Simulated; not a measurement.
# LuTe3: one candidate of a structure search

Aim: relax a trial structure of LuTe3 and see where it ends.

Method: DFT PBE, scalar-relativistic, plane waves, PAW.

### 1 The structure to begin with

The structure is cubic, space group Pm-3m (No. 221). Conventional cell: a = 4.977 Å, b = 4.977 Å, c = 4.977 Å, α = 90.00°, β = 90.00°, γ = 90.00°. Lu (site symmetry m-3m) has 12 Te at 3.52 Å as nearest neighbours. Around Te (site symmetry 4/mmm) lie 4 Lu at 3.52 Å and 8 Te at 3.52 Å.

As a file:

```cif
data_structure
_symmetry_space_group_name_H-M 'P 1'
_symmetry_Int_Tables_number 1
_cell_length_a 4.9771
_cell_length_b 4.9771
_cell_length_c 4.9771
_cell_angle_alpha 90.000
_cell_angle_beta 90.000
_cell_angle_gamma 90.000
_cell_volume 123.29
loop_
_atom_site_label
_atom_site_type_symbol
_atom_site_fract_x
_atom_site_fract_y
_atom_site_fract_z
_atom_site_occupancy
Lu1 Lu 0.00000 0.00000 0.00000 1
Te1 Te 0.50000 0.50000 0.00000 1
Te2 Te 0.50000 0.00000 0.50000 1
Te3 Te 0.00000 0.50000 0.50000 1
```

The cell is invented: species swapped into a database cell of Tl3In (Pm-3m, No. 221), with Te on the Tl sites and Lu on the In sites. The dimensions are guesses.

### 2 A first look at the guess

The input, input.yaml:

```yaml
crystal:
  lattice:
    - [4.97710049, 0.0, 0.0]
    - [0.0, 4.97710049, 0.0]
    - [0.0, 0.0, 4.97710049]
  atoms:
    - { symbol: Lu, position: [0.0, 0.0, 0.0] }
    - { symbol: Te, position: [0.5, 0.5, 0.0] }
    - { symbol: Te, position: [0.5, 0.0, 0.5] }
    - { symbol: Te, position: [0.0, 0.5, 0.5] }
basis:
  ecutwfc: 420
kpoints:
  mp_grid: { grid: [4, 4, 4] }
hamiltonian:
  xc: pbe
scf:
  occupations: { method: gaussian, width: 0.1 }
  lower_state_search: "off"
output:
  forces: true
  stress: true
  eigenvalues: true
```

On the command line:

```console
dft run input.yaml --threads 1 --pin off --max-ram 2560MiB --backend cpu --events-out ev --progress --plain --runs-dir out
```

Output (excerpt; [...] marks lines left out):

```text
[...]
SCF converged after 9 iterations
Free energy (F): -35673.100790 eV
[...]
E sigma→0 (E₀):  -35673.097457 eV
Entropy (-TS):   -0.006667 eV (-1.667 meV/atom)
Fermi energy:    11.126874 eV
[...]
--- Forces (eV/Å), atoms counted from 1 ---
  atom   1  Lu    -0.00000000     0.00000000     0.00000000
  atom   2  Te     0.00000000    -0.00000000    -0.00000000
  atom   3  Te     0.00000000    -0.00000000    -0.00000000
  atom   4  Te     0.00000000    -0.00000000    -0.00000000
[...]
--- Stress (GPa, compression-positive) ---
       -3.619752      -0.000000       0.000000
       -0.000000      -3.619752       0.000000
        0.000000       0.000000      -3.619752
  P = ⅓ Tr σ = -3.6198 GPa (-36.198 kbar)
--- Band table (eV; the first three rows and the last of 10) ---
[...]
```

Run time: 2.6 s. Hardware: 1 thread of Intel Xeon 6975P-C (Granite Rapids), shared host; peak memory 0.44 GiB.

From the probe: pressure -3.6 GPa, largest force 0.00 eV/Å, gap on this mesh none (metal). The relaxation goes to the converged mesh at once.

### 3 Full relaxation

Changes to input.yaml since step 2:

```diff
@@ -13,3 +13,3 @@
 kpoints:
-  mp_grid: { grid: [4, 4, 4] }
+  mp_grid: { grid: [10, 10, 10] }
 hamiltonian:
@@ -18,3 +18,2 @@
   occupations: { method: gaussian, width: 0.1 }
-  lower_state_search: "off"
 output:
@@ -23 +22,6 @@
   eigenvalues: true
+relax:
+  adjacent_minimum: "off"
+  f_tol: 0.01
+  max_steps: 80
+  cell: { stress_tol: 0.05 }
```

On the command line:

```console
dft run input.yaml --threads 1 --pin off --max-ram 2560MiB --backend cpu --events-out ev --progress --plain --runs-dir out
```

Output:

```text
Warning: RAYON_NUM_THREADS=1 ignored (pool sized by the plan → 1); use --threads N
Engine: dft, x86_64-unknown-linux-gnu
Pseudopotentials: kind: paw
Pseudopotential: Lu, paw, valence charge 25, recommended cutoff 420 eV (normal), Lu.paw
Pseudopotential: Te, paw, valence charge 16, recommended cutoff 420 eV (normal), Te.paw
Functional definition: PBE
  parameter kappa = 0.804
  parameter beta = 0.06672455060314922
  exchange = pbe_x(kappa = kappa, mu = beta*pi^2/3)
  correlation = pbe_c(beta = beta)
Crystal: 4 atoms, lattice volume = 123.290 Å³
Basis set: ecut = 420 eV, 2469 PW (Γ), exchange–correlation on 72×72×72 points (8 copies of the dense FFT grid, shifted against one another)
Bands: 44, of which v1, the nominal top of the filled ones, is band 37 counted from 1 (36 counted from 0)
Symmetry: 48 space group operations
Space group: Pm-3m (ITA 221), of the structure as read, at distance tolerance 5.0e-5 Å
k-points: 56 of 1000
Non-local potential: Lu, projectors of the file, l = 0: 3, l = 1: 2, l = 2: 2, l = 3: 3
Non-local potential: Te, projectors of the file, l = 0: 2, l = 1: 2, l = 2: 2, l = 3: 2
PAW form: soft (Blöchl's): semilocal exchange-correlation on the pseudo side does not see the compensation charge
PAW one-centre angular grid: Lu, 590 points (default); XC on 64 Gauss nodes
PAW one-centre angular grid: Te, 590 points (default); XC on 64 Gauss nodes
Initial density: superposition of atomic densities (neutral atoms: chi_scale 0, normalization atom), corrected by the library's trained network
Initial wavefunctions: pseudopotential atomic-orbital guess
Functional: x = pbe(κ = 0.804, μ = 0.2195149727645171), c = pbe(β = 0.06672455060314922)
SCF iter   1: F=—  HF=-35673.070443 eV  |F-HF|=—  |Δ(HF+E_count)|=         —  Δρ=1.76e-3  dr2=1.43e-2  ethr=1.77e-3  ⟨swp⟩=7.9  Hψ=9908  notcnv=0
preconditioner: auto → Kerker (q_TF=auto, 2.500 Å⁻¹)  [metal: Δε(μ)=0.046 eV  Ē_g=7.693 eV  σ=0.100 eV  W_gap=0.25  n_scr=26 (ndim 8)  ℏωp=19.8 eV  f_vac=0.000  D(μ)=3.50/eV (n_scr^D=26)]
SCF iter   2: F=—  HF=-35673.066328 eV  |F-HF|=—  |Δ(HF+E_count)|=   4.12e-3  Δρ=1.29e-3  dr2=5.43e-3  ethr=1.97e-5  ⟨swp⟩=2.1  Hψ=4988  notcnv=0  defer=4
SCF iter   3: F=—  HF=-35673.064445 eV  |F-HF|=—  |Δ(HF+E_count)|=   1.88e-3  Δρ=9.83e-4  dr2=4.43e-3  ethr=7.44e-6  ⟨swp⟩=2.0  Hψ=2762  notcnv=0  defer=5
SCF iter   4: F=—  HF=-35673.064500 eV  |F-HF|=—  |Δ(HF+E_count)|=   5.52e-5  Δρ=7.52e-4  dr2=6.40e-4  ethr=6.07e-6  ⟨swp⟩=2.4  Hψ=4492  notcnv=0  defer=7
SCF iter   5: F=—  HF=-35673.064113 eV  |F-HF|=—  |Δ(HF+E_count)|=   3.87e-4  Δρ=6.75e-4  dr2=3.77e-4  ethr=8.76e-7  ⟨swp⟩=3.0  Hψ=4820  notcnv=0  defer=5
SCF iter   6: F=—  HF=-35673.064101 eV  |F-HF|=—  |Δ(HF+E_count)|=   1.22e-5  Δρ=6.31e-4  dr2=3.18e-4  ethr=5.17e-7  ⟨swp⟩=1.2  Hψ=2922  notcnv=0  defer=8
SCF iter   7: F=—  HF=-35673.063864 eV  |F-HF|=—  |Δ(HF+E_count)|=   2.37e-4  Δρ=2.87e-4  dr2=6.89e-5  ethr=4.36e-7  ⟨swp⟩=2.0  Hψ=3761  notcnv=0  defer=8
SCF iter   8: F=—  HF=-35673.063765 eV  |F-HF|=—  |Δ(HF+E_count)|=   9.96e-5  Δρ=2.00e-5  dr2=5.94e-7  ethr=9.43e-8  ⟨swp⟩=3.0  Hψ=4840  notcnv=0  defer=8
SCF iter   9: F=—  HF=-35673.063746 eV  |F-HF|=—  |Δ(HF+E_count)|=   1.83e-5  Δρ=6.17e-6  dr2=5.49e-8  ethr=1.37e-10  ⟨swp⟩=10.7  Hψ=18606  notcnv=0
SCF iter  10: F=-35673.063746 eV  HF=-35673.063746 eV  |F-HF|=1.62e-9  |Δ(HF+E_count)|=   1.40e-7  Δρ=1.79e-6  dr2=5.06e-9  ethr=7.52e-11  ⟨swp⟩=5.9  Hψ=10315  notcnv=0
SCF 1 converged in 10 iterations: F = -35673.063746 eV  dr2 = 5.06e-9
relax step   1: F+E_penalty+E_count = -35673.06374611 eV  Δ(F+E_penalty+E_count) = +0.000e0 eV  max|allowed force component| = 3.080e-29 eV/Å  Δτ_max = 0.0000 Å  P = -3.643 GPa  Ω = 123.290 Å³  (10 SCF iters, dr2 threshold 1.00e-7 eV, accepted)
Crystal: 4 atoms, lattice volume = 111.650 Å³
Basis set: ecut = 420 eV, 2109 PW (Γ), exchange–correlation on 72×72×72 points (8 copies of the dense FFT grid, shifted against one another)
Initial density: handed on by an earlier stage of this run
Initial wavefunctions: those handed on with the density
iter 1 solved again at ethr=3.74e-4 eV; its pass at ethr=3.10e-3 eV (dr2=2.73e-1 eV) is discarded
SCF iter   1: F=—  HF=-35673.237034 eV  |F-HF|=—  |Δ(HF+E_count)|=         —  Δρ=7.62e-3  dr2=2.73e-1  ethr=3.74e-4  ⟨swp⟩=2.0  Hψ=14510  notcnv=0
preconditioner: auto → Kerker (q_TF=auto, 2.542 Å⁻¹)  [metal: Δε(μ)=0.051 eV  Ē_g=8.010 eV  σ=0.100 eV  W_gap=0.28  n_scr=26 (ndim 8)  ℏωp=20.8 eV  f_vac=0.000  D(μ)=3.62/eV (n_scr^D=26)]
SCF iter   2: F=—  HF=-35673.191405 eV  |F-HF|=—  |Δ(HF+E_count)|=   4.56e-2  Δρ=4.16e-3  dr2=8.56e-2  ethr=3.74e-4  ⟨swp⟩=2.4  Hψ=3207  notcnv=0
SCF iter   3: F=—  HF=-35673.180538 eV  |F-HF|=—  |Δ(HF+E_count)|=   1.09e-2  Δρ=1.27e-3  dr2=3.04e-3  ethr=1.17e-4  ⟨swp⟩=2.0  Hψ=3879  notcnv=0  defer=46
SCF iter   4: F=—  HF=-35673.173133 eV  |F-HF|=—  |Δ(HF+E_count)|=   7.41e-3  Δρ=1.13e-3  dr2=1.43e-3  ethr=4.17e-6  ⟨swp⟩=3.0  Hψ=4893  notcnv=0  defer=46
SCF iter   5: F=—  HF=-35673.173890 eV  |F-HF|=—  |Δ(HF+E_count)|=   7.57e-4  Δρ=5.26e-4  dr2=7.66e-4  ethr=1.96e-6  ⟨swp⟩=2.9  Hψ=5468  notcnv=0  defer=70
SCF iter   6: F=—  HF=-35673.173440 eV  |F-HF|=—  |Δ(HF+E_count)|=   4.50e-4  Δρ=1.48e-4  dr2=6.61e-5  ethr=1.05e-6  ⟨swp⟩=3.0  Hψ=4064  notcnv=0  defer=70
SCF iter   7: F=—  HF=-35673.173452 eV  |F-HF|=—  |Δ(HF+E_count)|=   1.12e-5  Δρ=8.76e-5  dr2=1.61e-5  ethr=9.05e-8  ⟨swp⟩=2.0  Hψ=4379  notcnv=0  defer=70
SCF iter   8: F=—  HF=-35673.173451 eV  |F-HF|=—  |Δ(HF+E_count)|=   3.90e-7  Δρ=5.36e-5  dr2=2.61e-6  ethr=2.20e-8  ⟨swp⟩=2.0  Hψ=4382  notcnv=0  defer=70
SCF iter   9: F=-35673.173450 eV  HF=-35673.173450 eV  |F-HF|=7.21e-8  |Δ(HF+E_count)|=   1.17e-6  Δρ=9.93e-6  dr2=8.94e-8  ethr=5.48e-10  ⟨swp⟩=11.1  Hψ=17324  notcnv=0
SCF 2 converged in 9 iterations: F = -35673.173450 eV  dr2 = 8.94e-8
relax step   2: F+E_penalty+E_count = -35673.17345006 eV  Δ(F+E_penalty+E_count) = -1.097e-1 eV  max|allowed force component| = 3.127e-30 eV/Å  Δτ_max = 0.0000 Å  P = +1.120 GPa  Ω = 111.650 Å³  energy of the carried Pulay correction = +2.274e-3 eV  (9 SCF iters, dr2 threshold 4.00e-7 eV, accepted)
Crystal: 4 atoms, lattice volume = 114.185 Å³
Basis set: ecut = 420 eV, 2205 PW (Γ), exchange–correlation on 72×72×72 points (8 copies of the dense FFT grid, shifted against one another)
iter 1 solved again at ethr=1.80e-5 eV; its pass at ethr=3.10e-3 eV (dr2=1.31e-2 eV) is discarded
SCF iter   1: F=—  HF=-35673.183857 eV  |F-HF|=—  |Δ(HF+E_count)|=         —  Δρ=1.63e-3  dr2=1.30e-2  ethr=1.80e-5  ⟨swp⟩=2.0  Hψ=13075  notcnv=0
preconditioner: auto → Kerker (q_TF=auto, 2.532 Å⁻¹)  [metal: Δε(μ)=0.048 eV  Ē_g=7.888 eV  σ=0.100 eV  W_gap=0.25  n_scr=26 (ndim 8)  ℏωp=20.6 eV  f_vac=0.000  D(μ)=3.12/eV (n_scr^D=18)]
SCF iter   2: F=—  HF=-35673.181610 eV  |F-HF|=—  |Δ(HF+E_count)|=   2.25e-3  Δρ=9.93e-4  dr2=5.09e-3  ethr=1.78e-5  ⟨swp⟩=1.4  Hψ=2767  notcnv=0
SCF iter   3: F=—  HF=-35673.180981 eV  |F-HF|=—  |Δ(HF+E_count)|=   6.29e-4  Δρ=3.82e-4  dr2=2.95e-4  ethr=6.97e-6  ⟨swp⟩=2.0  Hψ=3476  notcnv=0
SCF iter   4: F=—  HF=-35673.180382 eV  |F-HF|=—  |Δ(HF+E_count)|=   5.99e-4  Δρ=2.74e-4  dr2=1.05e-4  ethr=4.04e-7  ⟨swp⟩=3.0  Hψ=5034  notcnv=0
SCF iter   5: F=—  HF=-35673.180482 eV  |F-HF|=—  |Δ(HF+E_count)|=   1.00e-4  Δρ=2.71e-4  dr2=2.95e-4  ethr=1.44e-7  ⟨swp⟩=2.5  Hψ=4609  notcnv=0
SCF iter   6: F=—  HF=-35673.180413 eV  |F-HF|=—  |Δ(HF+E_count)|=   6.88e-5  Δρ=3.97e-5  dr2=3.47e-6  ethr=1.44e-7  ⟨swp⟩=2.0  Hψ=4511  notcnv=0
SCF iter   7: F=—  HF=-35673.180413 eV  |F-HF|=—  |Δ(HF+E_count)|=   1.55e-7  Δρ=2.61e-5  dr2=2.29e-6  ethr=4.76e-9  ⟨swp⟩=2.9  Hψ=5350  notcnv=0
SCF iter   8: F=-35673.180413 eV  HF=-35673.180413 eV  |F-HF|=1.54e-7  |Δ(HF+E_count)|=   4.96e-7  Δρ=8.21e-6  dr2=1.45e-7  ethr=5.48e-10  ⟨swp⟩=6.8  Hψ=15602  notcnv=0
SCF 3 converged in 8 iterations: F = -35673.180413 eV  dr2 = 1.45e-7
relax step   3: F+E_penalty+E_count = -35673.18041270 eV  Δ(F+E_penalty+E_count) = -6.963e-3 eV  max|allowed force component| = 3.517e-30 eV/Å  Δτ_max = 0.0000 Å  P = -0.150 GPa  Ω = 114.185 Å³  energy of the carried Pulay correction = +1.759e-3 eV  (8 SCF iters, dr2 threshold 4.00e-7 eV, accepted)
Crystal: 4 atoms, lattice volume = 113.880 Å³
iter 1 solved again at ethr=2.57e-7 eV; its pass at ethr=3.10e-3 eV (dr2=1.88e-4 eV) is discarded
SCF iter   1: F=—  HF=-35673.180657 eV  |F-HF|=—  |Δ(HF+E_count)|=         —  Δρ=1.93e-4  dr2=1.80e-4  ethr=2.57e-7  ⟨swp⟩=2.1  Hψ=11083  notcnv=0
preconditioner: auto → Kerker (q_TF=auto, 2.533 Å⁻¹)  [metal: Δε(μ)=0.024 eV  Ē_g=7.906 eV  σ=0.100 eV  W_gap=0.13  n_scr=26 (ndim 8)  ℏωp=20.6 eV  f_vac=0.000  D(μ)=3.15/eV (n_scr^D=18)]
SCF iter   2: F=—  HF=-35673.180628 eV  |F-HF|=—  |Δ(HF+E_count)|=   2.89e-5  Δρ=1.09e-4  dr2=6.08e-5  ethr=2.46e-7  ⟨swp⟩=1.9  Hψ=4085  notcnv=0
SCF iter   3: F=—  HF=-35673.180635 eV  |F-HF|=—  |Δ(HF+E_count)|=   7.28e-6  Δρ=5.61e-5  dr2=5.35e-6  ethr=8.33e-8  ⟨swp⟩=2.0  Hψ=3416  notcnv=0
SCF iter   4: F=—  HF=-35673.180622 eV  |F-HF|=—  |Δ(HF+E_count)|=   1.31e-5  Δρ=2.09e-5  dr2=7.54e-7  ethr=7.33e-9  ⟨swp⟩=3.0  Hψ=4939  notcnv=0
SCF iter   5: F=—  HF=-35673.180622 eV  |F-HF|=—  |Δ(HF+E_count)|=   3.46e-7  Δρ=1.48e-5  dr2=2.72e-7  ethr=1.03e-9  ⟨swp⟩=3.0  Hψ=5835  notcnv=0
SCF iter   6: F=-35673.180622 eV  HF=-35673.180622 eV  |F-HF|=8.83e-9  |Δ(HF+E_count)|=   1.61e-7  Δρ=3.77e-6  dr2=3.08e-8  ethr=7.68e-11  ⟨swp⟩=4.9  Hψ=14075  notcnv=0
SCF 4 converged in 6 iterations: F = -35673.180622 eV  dr2 = 3.08e-8
relax step   4: F+E_penalty+E_count = -35673.18062213 eV  Δ(F+E_penalty+E_count) = -2.094e-4 eV  max|allowed force component| = 1.243e-29 eV/Å  Δτ_max = 0.0000 Å  P = -0.005 GPa  Ω = 113.880 Å³  energy of the carried Pulay correction = +1.821e-3 eV  (6 SCF iters, dr2 threshold 5.61e-8 eV, accepted)
Initial wavefunctions: pseudopotential atomic-orbital guess (no wavefunctions were taken with the density)
iter 1 solved again at ethr=1.09e-8 eV; its pass at ethr=3.10e-3 eV (dr2=7.96e-6 eV) is discarded
SCF iter   1: F=—  HF=-35673.178904 eV  |F-HF|=—  |Δ(HF+E_count)|=         —  Δρ=7.76e-5  dr2=1.02e-6  ethr=1.09e-8  ⟨swp⟩=6.0  Hψ=22011  notcnv=0
preconditioner: auto → Kerker (q_TF=auto, 2.533 Å⁻¹)  [metal: Δε(μ)=0.022 eV  Ē_g=7.905 eV  σ=0.100 eV  W_gap=0.12  n_scr=26 (ndim 8)  ℏωp=20.6 eV  f_vac=0.000  D(μ)=3.14/eV (n_scr^D=18)]
SCF iter   2: F=—  HF=-35673.178918 eV  |F-HF|=—  |Δ(HF+E_count)|=   1.42e-5  Δρ=4.50e-5  dr2=6.58e-7  ethr=1.40e-9  ⟨swp⟩=3.0  Hψ=5151  notcnv=0
SCF iter   3: F=—  HF=-35673.178918 eV  |F-HF|=—  |Δ(HF+E_count)|=   2.40e-7  Δρ=2.19e-5  dr2=1.19e-7  ethr=9.01e-10  ⟨swp⟩=3.0  Hψ=5561  notcnv=0
SCF iter   4: F=—  HF=-35673.178918 eV  |F-HF|=—  |Δ(HF+E_count)|=   5.91e-8  Δρ=7.41e-6  dr2=2.76e-8  ethr=1.63e-10  ⟨swp⟩=3.1  Hψ=4361  notcnv=0
SCF iter   5: F=—  HF=-35673.178918 eV  |F-HF|=—  |Δ(HF+E_count)|=   1.56e-8  Δρ=1.36e-6  dr2=2.65e-9  ethr=3.78e-11  ⟨swp⟩=2.2  Hψ=4518  notcnv=0
SCF iter   6: F=—  HF=-35673.178918 eV  |F-HF|=—  |Δ(HF+E_count)|=  8.15e-10  Δρ=3.09e-7  dr2=1.97e-10  ethr=3.63e-12  ⟨swp⟩=2.0  Hψ=4493  notcnv=0
SCF iter   7: F=—  HF=-35673.178918 eV  |F-HF|=—  |Δ(HF+E_count)|=  8.73e-11  Δρ=1.69e-7  dr2=6.52e-11  ethr=1.00e-12  ⟨swp⟩=6.5  Hψ=13008  notcnv=0
SCF iter   8: F=-35673.178918 eV  HF=-35673.178918 eV  |F-HF|=7.28e-12  |Δ(HF+E_count)|=    0.00e0  Δρ=4.16e-8  dr2=3.75e-12  ethr=1.00e-12  ⟨swp⟩=5.5  Hψ=10062  notcnv=0
SCF 5 converged in 8 iterations: F = -35673.178918 eV  dr2 = 3.75e-12
relax step   5: F+E_penalty+E_count = -35673.17891804 eV  Δ(F+E_penalty+E_count) = +1.704e-3 eV  max|allowed force component| = 1.344e-29 eV/Å  Δτ_max = 0.0000 Å  P = -0.011 GPa  Ω = 113.880 Å³  stress off target by 1.10e-2 GPa  SCF on the basis re-selected at this cell (its energy is not comparable with the rows above)  (8 SCF iters)
basis re-selected at this cell: Δ(F+E_penalty+E_count) = +1.704e-3 eV, ΔP = -0.006 GPa vs the last step (what re-selecting the basis moved, of the pressure what is left beyond the Pulay correction that the steps carried, after the strain that the cell walked since its last selection, with what the two solves' SCF thresholds leave and, on support functions, any second-order correction that the steps lacked; it is no measure of the basis error at this ecutwfc). This SCF's stress stands 1.10e-2 GPa from its target on what of the cell is left free (relax.cell.stress_tol is 5.00e-2 GPa) and its largest allowed force component is 1.34e-29 eV/Å (relax.f_tol is 1.00e-2 eV/Å): within both
SCF converged after 8 iterations
Free energy (F): -35673.178918 eV
Harris-Foulkes:  -35673.178918 eV  (|F-HF|=7.28e-12)
Internal energy: -35673.163202 eV  (E = F + TS)
E sigma→0 (E₀):  -35673.171060 eV
Entropy (-TS):   -0.015716 eV (-3.929 meV/atom)
Fermi energy:    12.560374 eV
--- Per-component energies (eV) ---
  E_band       = -697.078316
  E_kinetic    = 956.023621
  E_local      = -10151.283019  (includes V_loc(G=0)·N_el)
  E_nonlocal   = -354.417459
  E_hartree    = 5102.913785
  E_xc         = -590.626056
  E_vxc        = -570.148387  (∫ρ·V_xc dr)
  E_paw        = -21359.290432  (= ΣΔE_a)
  E_vpaw       = -783.080099  (= ΣTr[D̂ρ^β])
  E_aug_tail   = -0.000490  (compensation charges beyond the density's cutoff)
  E_ewald      = -9276.483152
  E_smearing   = -0.015716  (= −TS)
  E_closure    = 0.000000  (closes the sum)
  Σ components = -35673.178918   (vs F -35673.178918, Δ=0.00e0)
--- Forces (eV/Å), atoms counted from 1 ---
  atom   1  Lu    -0.00000000    -0.00000000     0.00000000
  atom   2  Te    -0.00000000     0.00000000    -0.00000000
  atom   3  Te     0.00000000    -0.00000000     0.00000000
  atom   4  Te    -0.00000000    -0.00000000     0.00000000
  max |Σ_I F_I| component: 5.13e-30 eV/Å
--- Stress (GPa, compression-positive) ---
       -0.010964       0.000000       0.000000
        0.000000      -0.010964      -0.000000
        0.000000      -0.000000      -0.010964
  P = ⅓ Tr σ = -0.0110 GPa (-0.110 kbar)
--- Band table (eV; the first three rows and the last of 56) ---
  k-point 0: bands = ["-45.3201", "-24.8077", "-24.7913", "-24.7913", "-24.7913", "-24.7866", "-24.7866", "-24.7497", "-24.7497", "-24.7497", "-24.7170", "-24.7170", "-24.7144", "-24.7144", "-24.7144", "-24.6952", "-15.9329", "-15.9329", "-15.9329", "-1.0961", "2.3152", "2.3152", "5.9642", "5.9642", "5.9642", "5.9651", "5.9651", "5.9651", "5.9785", "7.5400", "7.5400", "7.5400", "11.2598", "11.2598", "11.2598", "11.8438", "13.1056", "13.1056", "13.3760", "13.3760", "13.3760", "13.3771", "13.3771", "13.3771"]
  k-point 1: bands = ["-45.3201", "-24.8072", "-24.7913", "-24.7903", "-24.7903", "-24.7870", "-24.7866", "-24.7507", "-24.7507", "-24.7497", "-24.7170", "-24.7166", "-24.7144", "-24.7144", "-24.7144", "-24.6957", "-15.9336", "-15.9328", "-15.9328", "-1.0427", "2.1854", "2.3286", "5.9645", "5.9645", "5.9662", "5.9663", "5.9663", "5.9666", "5.9784", "7.5779", "7.5779", "7.6295", "10.8870", "11.0592", "11.0592", "12.0006", "12.9381", "13.2298", "13.2298", "13.3967", "13.3987", "13.5756", "13.6967", "13.6967"]
  k-point 2: bands = ["-45.3201", "-24.8059", "-24.7912", "-24.7883", "-24.7874", "-24.7874", "-24.7866", "-24.7537", "-24.7537", "-24.7497", "-24.7170", "-24.7152", "-24.7145", "-24.7145", "-24.7145", "-24.6970", "-15.9352", "-15.9325", "-15.9325", "-0.8856", "1.8418", "2.3644", "5.9652", "5.9652", "5.9693", "5.9697", "5.9697", "5.9718", "5.9782", "7.6860", "7.6860", "7.8759", "10.2578", "10.6414", "10.6414", "12.0079", "12.9269", "12.9729", "12.9729", "13.4531", "13.5673", "14.3492", "14.3492", "14.4734"]
  k-point 55: bands = ["-45.3200", "-24.7963", "-24.7963", "-24.7963", "-24.7715", "-24.7715", "-24.7715", "-24.7699", "-24.7699", "-24.7699", "-24.7226", "-24.7108", "-24.7108", "-24.7060", "-24.7060", "-24.7060", "-15.9378", "-15.9378", "-15.9378", "1.1445", "1.1445", "1.1445", "5.8820", "5.9722", "5.9722", "5.9722", "5.9746", "5.9746", "5.9746", "6.2300", "7.1386", "7.1386", "7.1386", "11.1446", "13.8110", "13.8110", "13.8110", "13.9157", "13.9157", "14.5992", "14.5992", "14.5992", "14.6024", "14.6024"]
--- Relaxed structure (4 steps of the walk, 4 accepted, 1 SCFs on fresh bases) ---
  F+E_penalty+E_count = -35673.17891804 eV   max|allowed force component| = 1.344e-29 eV/Å   (the final SCF, on the basis selected at the relaxed cell)
  cell:  # Å, volume = 113.8796 Å³
    - [4.847100482925806, -1.6686377408792536e-33, -1.6691392851356043e-33]
    - [-2.1822190593825163e-33, 4.847100482925805, 3.209883240645393e-35]
    - [-1.861732279574328e-33, 3.209883240645393e-35, 4.847100482925805]
  atoms:
    - { symbol: Lu, position: [-8.061629575105458e-36, -1.2596296208140964e-38, 9.673955490036374e-36] }
    - { symbol: Te, position: [0.5, 0.49999999999999994, -4.83697774501994e-36] }
    - { symbol: Te, position: [0.5, -2.632625908097646e-36, 0.49999999999999994] }
    - { symbol: Te, position: [-8.0616295749995e-36, 0.49999999999999994, 0.49999999999999994] }
```

Run time: 64 s. Hardware: 1 thread of Intel Xeon 6975P-C (Granite Rapids), shared host; peak memory 0.59 GiB.

Relaxation path:

```csv
step,energy from step 1 (eV/cell),largest force component (eV/Å),pressure (GPa),volume (Å³)
1,0.0000,0.0000,-3.64,123.29
2,-0.1097,0.0000,1.12,111.65
3,-0.1167,0.0000,-0.15,114.18
4,-0.1169,0.0000,-0.01,113.88
5,-0.1152,0.0000,-0.01,113.88
```

Step 1 is the start. Step 5 repeats the geometry before it on a plane-wave basis chosen anew for that cell, so its energy need not be comparable with the rows above.

|  | before | after | change |
| --- | --- | --- | --- |
| a (Å) | 4.977 | 4.847 | -2.6 % |
| b (Å) | 4.977 | 4.847 | -2.6 % |
| c (Å) | 4.977 | 4.847 | -2.6 % |
| volume (Å³/atom) | 30.82 | 28.47 | -7.6 % |
| shortest distance (Å) | 3.519 | 3.427 | -2.6 % |
| space group (0.01 Å) | Pm-3m | Pm-3m | same |

The run keeps the 48 symmetry operations of the start, so it could not have lowered the symmetry.

[end of part 1 of 2]
